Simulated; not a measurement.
# NbRh: stress in a strained cell

NbRh is deformed so: zz strain of -2 %. What stress and forces result, by LAPW, PAW and all-electron datasets made for the crystal?

Program: an electronic-structure code. Level of theory: DFT PBEsol, scalar-relativistic. These are calculated values, not measurements.

**1. The structure to begin with**

It takes space group P4/mmm (No. 123, tetragonal). Conventional cell: a = 2.842 Å, b = 2.842 Å, c = 3.809 Å, α = 90.00°, β = 90.00°, γ = 90.00°. Around Nb (site symmetry 4/mmm) lie 8 Rh at 2.77 Å and 4 Nb at 2.84 Å. Rh (site symmetry 4/mmm) is surrounded by 8 Nb at 2.77 Å and 4 Rh at 2.84 Å.

Structure file:

```cif
data_structure
_symmetry_space_group_name_H-M 'P4/mmm'
_symmetry_Int_Tables_number 123
_cell_length_a 2.8420
_cell_length_b 2.8420
_cell_length_c 3.8090
_cell_angle_alpha 90.000
_cell_angle_beta 90.000
_cell_angle_gamma 90.000
_cell_volume 30.77
loop_
_atom_site_label
_atom_site_type_symbol
_atom_site_symmetry_multiplicity
_atom_site_Wyckoff_symbol
_atom_site_fract_x
_atom_site_fract_y
_atom_site_fract_z
_atom_site_occupancy
Nb1 Nb 1 a 0.00000 0.00000 0.00000 1
Rh1 Rh 1 d 0.50000 0.50000 0.50000 1
```

The file gives the conventional cell by its symmetry; the runs use the cell typed in the input.

Atoms are numbered in the order of the input: Nb1, Rh2.

**2. After the deformation**

Space group P4/mmm before, P4/mmm after.

**3. All-electron LAPW**

File input.yaml:

```yaml
crystal:
  lattice:
    - [2.842, 0.0, 0.0]
    - [0.0, 2.842, 0.0]
    - [0.0, 0.0, 3.73282]
  atoms:
    - { symbol: Nb, position: [0.0, 0.0, 0.0] }
    - { symbol: Rh, position: [0.5, 0.5, 0.5] }
kpoints:
  mp_grid: { grid: [14, 14, 11] }
  band_path:
    path:
      - [0.0, 0.0, 0.0]
      - [0.0, 0.5, 0.0]
      - [0.5, 0.5, 0.0]
      - [0.0, 0.0, 0.0]
      - [0.0, 0.0, 0.5]
      - [0.0, 0.5, 0.5]
      - [0.5, 0.5, 0.5]
      - [0.0, 0.0, 0.5]
      - [0.0, 0.5, 0.0]
    npoints: 5
scf:
  occupations: { method: fermi_dirac, width: 0.05 }
hamiltonian:
  xc: pbesol
  pseudopotentials: { kind: all_electron, lapw: { basis_error: 0.001 } }
output:
  forces: true
  stress: true
  eigenvalues: true
```

The run is started by

```console
dft run input.yaml --threads 1 --pin off --max-ram 3072MiB --backend cpu --events-out ev --progress --plain --runs-dir out
```

The log of the run:

```text
LAPW: plane waves up to 8.134 Å⁻¹, error target 1.0e-3 eV per atom; small_component_spin mean_spin; Nb in spheres of 1.340 Å, 29 of its electrons in bands, Dirac shells []; Rh in spheres of 1.403 Å, 27 of its electrons in bands, Dirac shells []
Engine: dft
Pseudopotentials: kind: all_electron
Pseudopotential: Nb, LAPW, valence charge 29, Koelling and Harmon's equation, gaussian nucleus
Pseudopotential: Rh, LAPW, valence charge 27, Koelling and Harmon's equation, gaussian nucleus
Functional definition: PBEsol
  exchange = pbesol_x
  correlation = pbesol_c
Crystal: 2 atoms, lattice volume = 30.150 Å³
Basis set: ecut = 252.05197015539557 eV, 269 PW (Γ), exchange–correlation at level 2
Bands: 34, of which v1, the nominal top of the filled ones, is band 28 counted from 1 (27 counted from 0)
Symmetry: 16 space group operations
Space group: P4/mmm (ITA 123), of the structure as read, at distance tolerance 3.1e-5 Å
k-points: 216 of 2156
Non-local potential: Nb, projectors of the file, none
Non-local potential: Rh, projectors of the file, none
Initial density: superposition of atomic densities (chi_scale 0.1, normalization cell, long waves kept (reshape's long-wave potential 0.00 eV rms))
Initial wavefunctions: plane waves of lowest kinetic energy (no species holds an atomic orbital)
Functional: x = pbesol(κ = 0.804, μ = 0.12345679012345678), c = pbesol(β = 0.046)
iter 1 solved again at ethr=9.66e-4 eV; its pass at ethr=1.00e-1 eV (dr2=5.41e-1 eV) is discarded
SCF iter   1: F=—  HF=-234013.976287 eV  |F-HF|=—  |Δ(HF+E_count)|=         —  Δρ=4.64e-2  dr2=5.42e-1  ethr=9.66e-4  ⟨swp⟩=2.3  Hψ=45731  notcnv=0
preconditioner: auto → Kerker (q_TF=auto, 3.025 Å⁻¹)  [metal: Δε(μ)=0.026 eV  Ē_g=7.933 eV  σ=0.050 eV  W_gap=0.13  n_scr=14 (ndim 8)  ℏωp=25.3 eV  f_vac=0.000  D(μ)=1.61/eV (n_scr^D=14)]
SCF iter   2: F=—  HF=-234013.296115 eV  |F-HF|=—  |Δ(HF+E_count)|=   6.80e-1  Δρ=4.69e-2  dr2=1.35e0  ethr=9.66e-4  ⟨swp⟩=2.2  Hψ=22016  notcnv=0
SCF iter   3: F=—  HF=-234013.073149 eV  |F-HF|=—  |Δ(HF+E_count)|=   2.23e-1  Δρ=2.12e-2  dr2=1.58e-1  ethr=9.66e-4  ⟨swp⟩=2.1  Hψ=20599  notcnv=0
SCF iter   4: F=—  HF=-234012.927612 eV  |F-HF|=—  |Δ(HF+E_count)|=   1.46e-1  Δρ=1.21e-2  dr2=5.07e-2  ethr=2.81e-4  ⟨swp⟩=2.0  Hψ=21745  notcnv=0
iter 5 solved again at ethr=7.57e-6 eV; its pass at ethr=9.05e-5 eV (dr2=4.24e-3 eV) is discarded
SCF iter   5: F=—  HF=-234012.915406 eV  |F-HF|=—  |Δ(HF+E_count)|=         —  Δρ=3.74e-3  dr2=4.24e-3  ethr=7.57e-6  ⟨swp⟩=2.0  Hψ=35992  notcnv=0
the basis was enlarged: its passes take 1.1 MiB over the memory plan, 1 of 1 planned eigensolver slots
SCF iter   6: F=—  HF=-234012.914278 eV  |F-HF|=—  |Δ(HF+E_count)|=   1.13e-3  Δρ=1.01e-3  dr2=1.84e-4  ethr=7.57e-6  ⟨swp⟩=2.0  Hψ=21663  notcnv=0
SCF iter   7: F=—  HF=-234012.914217 eV  |F-HF|=—  |Δ(HF+E_count)|=   6.14e-5  Δρ=5.07e-4  dr2=1.73e-4  ethr=3.28e-7  ⟨swp⟩=2.0  Hψ=21663  notcnv=0
SCF iter   8: F=—  HF=-234012.914207 eV  |F-HF|=—  |Δ(HF+E_count)|=   1.03e-5  Δρ=3.10e-4  dr2=7.07e-5  ethr=3.08e-7  ⟨swp⟩=2.0  Hψ=21664  notcnv=0
SCF iter   9: F=—  HF=-234012.914188 eV  |F-HF|=—  |Δ(HF+E_count)|=   1.86e-5  Δρ=3.87e-5  dr2=8.94e-7  ethr=1.26e-7  ⟨swp⟩=2.0  Hψ=21663  notcnv=0
SCF iter  10: F=—  HF=-234012.914188 eV  |F-HF|=—  |Δ(HF+E_count)|=   1.89e-7  Δρ=1.92e-5  dr2=2.17e-7  ethr=1.60e-9  ⟨swp⟩=2.0  Hψ=21663  notcnv=0
SCF iter  11: F=-234012.914188 eV  HF=-234012.914188 eV  |F-HF|=1.17e-8  |Δ(HF+E_count)|=   4.69e-8  Δρ=3.63e-6  dr2=6.32e-9  ethr=3.87e-10  ⟨swp⟩=2.0  Hψ=21664  notcnv=0
SCF 1 converged in 11 iterations: F = -234012.914188 eV  dr2 = 6.32e-9
NSCF: frozen V_eff on 41 k-points
SCF converged after 11 iterations
Free energy (F): -234012.914188 eV
Harris-Foulkes:  -234012.914188 eV  (|F-HF|=1.17e-8)
Internal energy: -234012.900613 eV  (E = F + TS)
E sigma→0 (E₀):  -234012.907400 eV
Entropy (-TS):   -0.013575 eV (-6.788 meV/atom)
Fermi energy:    23.350156 eV
--- Per-component energies (eV) ---
  E_band       = -6411.753080
  E_kinetic    = 243018.791839
  E_xc         = -6899.251200
  E_electrostatic = -470132.441252  (all electrons and nuclei)
  E_smearing   = -0.013575  (= −TS)
  E_closure    = 0.000000  (closes the sum)
  E_atoms      = -233993.032354  (free atoms, spherical and without spin; not in F)
  Σ components = -234012.914188   (vs F -234012.914188, Δ=0.00e0)
  Basis errors (estimates in eV, not in F): energy 2.2e-4 per atom: plane waves 1.8e-4 (9.1e-5 summed), levels above the bands 1.2e-94, relativity 1.6e-8, radial functions 4.1e-5, core shells 8.0e-7; eigenvalues (radial functions only) 2.7e-6; not estimated: angular momenta, meshes, grids; target (lapw.basis_error) 1.0e-3; muffin-tin radii Nb 1.340 Å, Rh 1.403 Å
--- Forces (eV/Å), atoms counted from 1 ---
  atom   1  Nb    -0.00000000     0.00000000     0.00000000
  atom   2  Rh     0.00000000     0.00000000     0.00000000
  max |Σ_I F_I| component: 8.63e-32 eV/Å
--- Stress (GPa, compression-positive) ---
        2.696574       0.000000       0.000000
        0.000000       2.696574       0.000000
        0.000000       0.000000       8.679452
  P = ⅓ Tr σ = 4.6909 GPa (46.909 kbar)
--- Band table (eV; the first three rows and the last of 216) ---
  k-point 0: bands = ["-319.3861", "-319.3739", "-319.3739", "-273.3766", "-273.3486", "-273.3486", "-273.3351", "-273.2939", "-169.2484", "-169.2434", "-169.2380", "-169.2380", "-169.2204", "-55.1390", "-31.3921", "-23.1239", "-22.9237", "-22.9237", "-7.5032", "-6.9709", "-6.9709", "16.0997", "17.6184", "18.1002", "20.9228", "20.9228", "22.4949", "22.5007", "24.6628", "27.6031", "27.6031", "27.7814", "28.1563", "35.1949"]
  k-point 1: bands = ["-319.3861", "-319.3739", "-319.3739", "-273.3766", "-273.3486", "-273.3486", "-273.3351", "-273.2939", "-169.2484", "-169.2434", "-169.2380", "-169.2380", "-169.2204", "-55.1390", "-31.3925", "-23.1228", "-22.9235", "-22.9235", "-7.5131", "-6.9716", "-6.9716", "16.2289", "17.6984", "18.1528", "20.9685", "20.9685", "22.3880", "22.5098", "24.5334", "27.3758", "27.3758", "27.7470", "27.8265", "35.5632"]
  k-point 2: bands = ["-319.3861", "-319.3739", "-319.3739", "-273.3766", "-273.3486", "-273.3486", "-273.3351", "-273.2939", "-169.2484", "-169.2434", "-169.2380", "-169.2380", "-169.2204", "-55.1389", "-31.3937", "-23.1198", "-22.9231", "-22.9231", "-7.5395", "-6.9735", "-6.9735", "16.6031", "17.9255", "18.3061", "21.1000", "21.1000", "22.0786", "22.5508", "24.1413", "26.8173", "26.8173", "27.0241", "27.6545", "36.5422"]
  k-point 215: bands = ["-319.3861", "-319.3739", "-319.3739", "-273.3766", "-273.3486", "-273.3486", "-273.3351", "-273.2939", "-169.2483", "-169.2434", "-169.2381", "-169.2381", "-169.2204", "-55.1009", "-31.1603", "-23.1272", "-23.1272", "-23.0801", "-7.8483", "-7.8483", "-7.3805", "19.1096", "19.6684", "19.9503", "19.9503", "21.4279", "21.4279", "22.1175", "23.7949", "26.2326", "29.4001", "31.9592", "33.5771", "33.5771"]
```

Run time: 39 s. Hardware: 1 thread of Intel Xeon 6975P-C (Granite Rapids), shared host; peak memory 0.8 GiB.

This run gives: pressure 4.69 GPa; no gap.

**4. PAW on the default files**

File input.yaml:

```yaml
crystal:
  lattice:
    - [2.842, 0.0, 0.0]
    - [0.0, 2.842, 0.0]
    - [0.0, 0.0, 3.73282]
  atoms:
    - { symbol: Nb, position: [0.0, 0.0, 0.0] }
    - { symbol: Rh, position: [0.5, 0.5, 0.5] }
kpoints:
  mp_grid: { grid: [14, 14, 11] }
scf:
  occupations: { method: fermi_dirac, width: 0.05 }
hamiltonian:
  xc: pbesol
  pseudopotentials: { kind: paw }
output:
  forces: true
  stress: true
  eigenvalues: true
  efg: { contact_densities: true }
```

The run is started by

```console
dft run input.yaml --threads 1 --pin off --max-ram 3072MiB --backend cpu --events-out ev --progress --plain --runs-dir out
```

The log of the run:

```text
Nb, Rh: output.efg is read without spin–orbit coupling, which moves field gradients at and beside such atoms by some per cent and up to a factor of two; PAW files take it under magnetization.noncollinear and magnetization.spin_orbit
Engine: dft
Pseudopotentials: kind: paw
Pseudopotential: Nb, paw, valence charge 13, recommended cutoff 420 eV (normal)
Pseudopotential: Rh, paw, valence charge 17, recommended cutoff 420 eV (normal)
Functional definition: PBEsol
  exchange = pbesol_x
  correlation = pbesol_c
Crystal: 2 atoms, lattice volume = 30.150 Å³
Basis set: ecut = 420 eV, 609 PW (Γ), exchange–correlation on 40×40×50 points (8 copies of the dense FFT grid, shifted against one another)
Bands: 19, of which v1, the nominal top of the filled ones, is band 15 counted from 1 (14 counted from 0)
Symmetry: 16 space group operations
Space group: P4/mmm (ITA 123), of the structure as read, at distance tolerance 3.1e-5 Å
k-points: 216 of 2156
Non-local potential: Nb, projectors of the file, l = 0: 3, l = 1: 2, l = 2: 2, l = 3: 1
Non-local potential: Rh, projectors of the file, l = 0: 3, l = 1: 2, l = 2: 2, l = 3: 1
PAW form: soft (Blöchl's): semilocal exchange-correlation on the pseudo side does not see the compensation charge
PAW frozen core: Nb, regenerated for the run's functional, and the local potential with it (the file was generated under x = pbe(κ = 0.804, μ = 0.2195149727645171), c = pbe(β = 0.06672455060314922))
PAW frozen core: Rh, regenerated for the run's functional, and the local potential with it (the file was generated under x = pbe(κ = 0.804, μ = 0.2195149727645171), c = pbe(β = 0.06672455060314922))
PAW one-centre angular grid: Nb, 590 points (default); XC on 64 Gauss nodes
PAW one-centre angular grid: Rh, 590 points (default); XC on 64 Gauss nodes
Initial density: superposition of atomic densities (neutral atoms: chi_scale 0, normalization atom), corrected by the library's trained network
Initial wavefunctions: pseudopotential atomic-orbital guess
Functional: x = pbesol(κ = 0.804, μ = 0.12345679012345678), c = pbesol(β = 0.046)
SCF iter   1: F=—  HF=-10835.038736 eV  |F-HF|=—  |Δ(HF+E_count)|=         —  Δρ=6.12e-3  dr2=7.88e-3  ethr=1.77e-3  ⟨swp⟩=4.5  Hψ=16700  notcnv=0
preconditioner: auto → none  [metal: Δε(μ)=0.007 eV  Ē_g=5.447 eV  σ=0.050 eV  W_gap=0.04  n_scr=6 (ndim 8)  ℏωp=25.3 eV  f_vac=0.000  D(μ)=1.63/eV (n_scr^D=14)  sad-step TF]
SCF iter   2: F=—  HF=-10835.038701 eV  |F-HF|=—  |Δ(HF+E_count)|=   3.54e-5  Δρ=3.48e-3  dr2=4.38e-3  ethr=2.63e-5  ⟨swp⟩=2.1  Hψ=7075  notcnv=0
SCF iter   3: F=—  HF=-10835.037756 eV  |F-HF|=—  |Δ(HF+E_count)|=   9.45e-4  Δρ=6.35e-4  dr2=1.28e-4  ethr=1.46e-5  ⟨swp⟩=2.2  Hψ=5711  notcnv=0
SCF iter   4: F=—  HF=-10835.037742 eV  |F-HF|=—  |Δ(HF+E_count)|=   1.32e-5  Δρ=1.51e-4  dr2=8.87e-6  ethr=4.27e-7  ⟨swp⟩=1.7  Hψ=4600  notcnv=0
SCF iter   5: F=—  HF=-10835.037780 eV  |F-HF|=—  |Δ(HF+E_count)|=   3.75e-5  Δρ=3.16e-5  dr2=1.48e-7  ethr=2.96e-8  ⟨swp⟩=2.4  Hψ=5830  notcnv=0
SCF iter   6: F=-10835.037780 eV  HF=-10835.037780 eV  |F-HF|=4.67e-10  |Δ(HF+E_count)|=   1.36e-8  Δρ=4.73e-6  dr2=2.18e-9  ethr=3.33e-10  ⟨swp⟩=4.3  Hψ=13608  notcnv=0
SCF 1 converged in 6 iterations: F = -10835.037780 eV  dr2 = 2.18e-9
SCF converged after 6 iterations
Free energy (F): -10835.037780 eV
Harris-Foulkes:  -10835.037780 eV  (|F-HF|=4.67e-10)
Internal energy: -10835.024186 eV  (E = F + TS)
E sigma→0 (E₀):  -10835.030983 eV
Entropy (-TS):   -0.013594 eV (-6.797 meV/atom)
Fermi energy:    21.064033 eV
--- Per-component energies (eV) ---
  E_band       = -138.327002
  E_kinetic    = 971.719507
  E_local      = -2332.267023  (includes V_loc(G=0)·N_el)
  E_nonlocal   = 476.932794
  E_hartree    = 809.356644
  E_xc         = -396.857998
  E_vxc        = -492.800493  (∫ρ·V_xc dr)
  E_paw        = -6541.543896  (= ΣΔE_a)
  E_vpaw       = -380.626069  (= ΣTr[D̂ρ^β])
  E_aug_tail   = 0.000827  (compensation charges beyond the density's cutoff)
  E_ewald      = -3822.829948
  E_core_change = 0.464909  (= ΣΔE_core)
  E_smearing   = -0.013594  (= −TS)
  E_closure    = 0.000000  (closes the sum)
  Σ components = -10835.037780   (vs F -10835.037780, Δ=0.00e0)
--- Forces (eV/Å), atoms counted from 1 ---
  atom   1  Nb    -0.00000000     0.00000000     0.00000000
  atom   2  Rh     0.00000000     0.00000000     0.00000000
  max |Σ_I F_I| component: 9.43e-29 eV/Å
--- Stress (GPa, compression-positive) ---
        2.685284       0.000000       0.000000
        0.000000       2.685284       0.000000
        0.000000       0.000000       8.668890
  P = ⅓ Tr σ = 4.6798 GPa (46.798 kbar)
--- PAW observables at the nuclei: V_zz in 10²¹ V/m², potentials from the cell's mean, atoms counted from 1 ---
  atom   1  Nb V_zz =    -1.404463   η = 0.0000   by run symmetry: allowed
            electrostatic potential = -6148.012471 V   contact ρ = 540052.790045 e/Å³
  atom   2  Rh V_zz =    +2.865348   η = 0.0000   by run symmetry: allowed
            electrostatic potential = -7028.705489 V   contact ρ = 788698.010833 e/Å³
--- Band table (eV; the first three rows and the last of 216) ---
  k-point 0: bands = ["-57.4250", "-33.6792", "-25.4177", "-25.2143", "-25.2143", "-9.7920", "-9.2600", "-9.2600", "13.8131", "15.3330", "15.8158", "18.6357", "18.6357", "20.2082", "20.2128", "22.3739", "25.3138", "25.3138", "25.4922"]
  k-point 1: bands = ["-57.4250", "-33.6796", "-25.4166", "-25.2141", "-25.2141", "-9.8020", "-9.2607", "-9.2607", "13.9424", "15.4130", "15.8684", "18.6815", "18.6815", "20.1006", "20.2233", "22.2448", "25.0871", "25.0871", "25.4581"]
  k-point 2: bands = ["-57.4249", "-33.6808", "-25.4136", "-25.2137", "-25.2137", "-9.8287", "-9.2626", "-9.2626", "14.3170", "15.6402", "16.0219", "18.8131", "18.8131", "19.7923", "20.2644", "21.8534", "24.5299", "24.5299", "24.7397"]
  k-point 215: bands = ["-57.3870", "-33.4470", "-25.4174", "-25.4174", "-25.3740", "-10.1373", "-10.1373", "-9.6697", "16.8252", "17.3836", "17.6649", "17.6649", "19.1432", "19.1432", "19.8304", "21.5084", "23.9481", "27.1122", "29.6681"]
```

It took 4 s on 1 thread of Intel Xeon 6975P-C (Granite Rapids), shared host; peak memory 0.49 GiB.

In short: pressure 4.68 GPa; no gap; Vzz Nb1 -1.40 (η = 0.00), Rh2 2.87 (η = 0.00) (10²¹ V/m²).

(Part 1 of 2 ends here.)
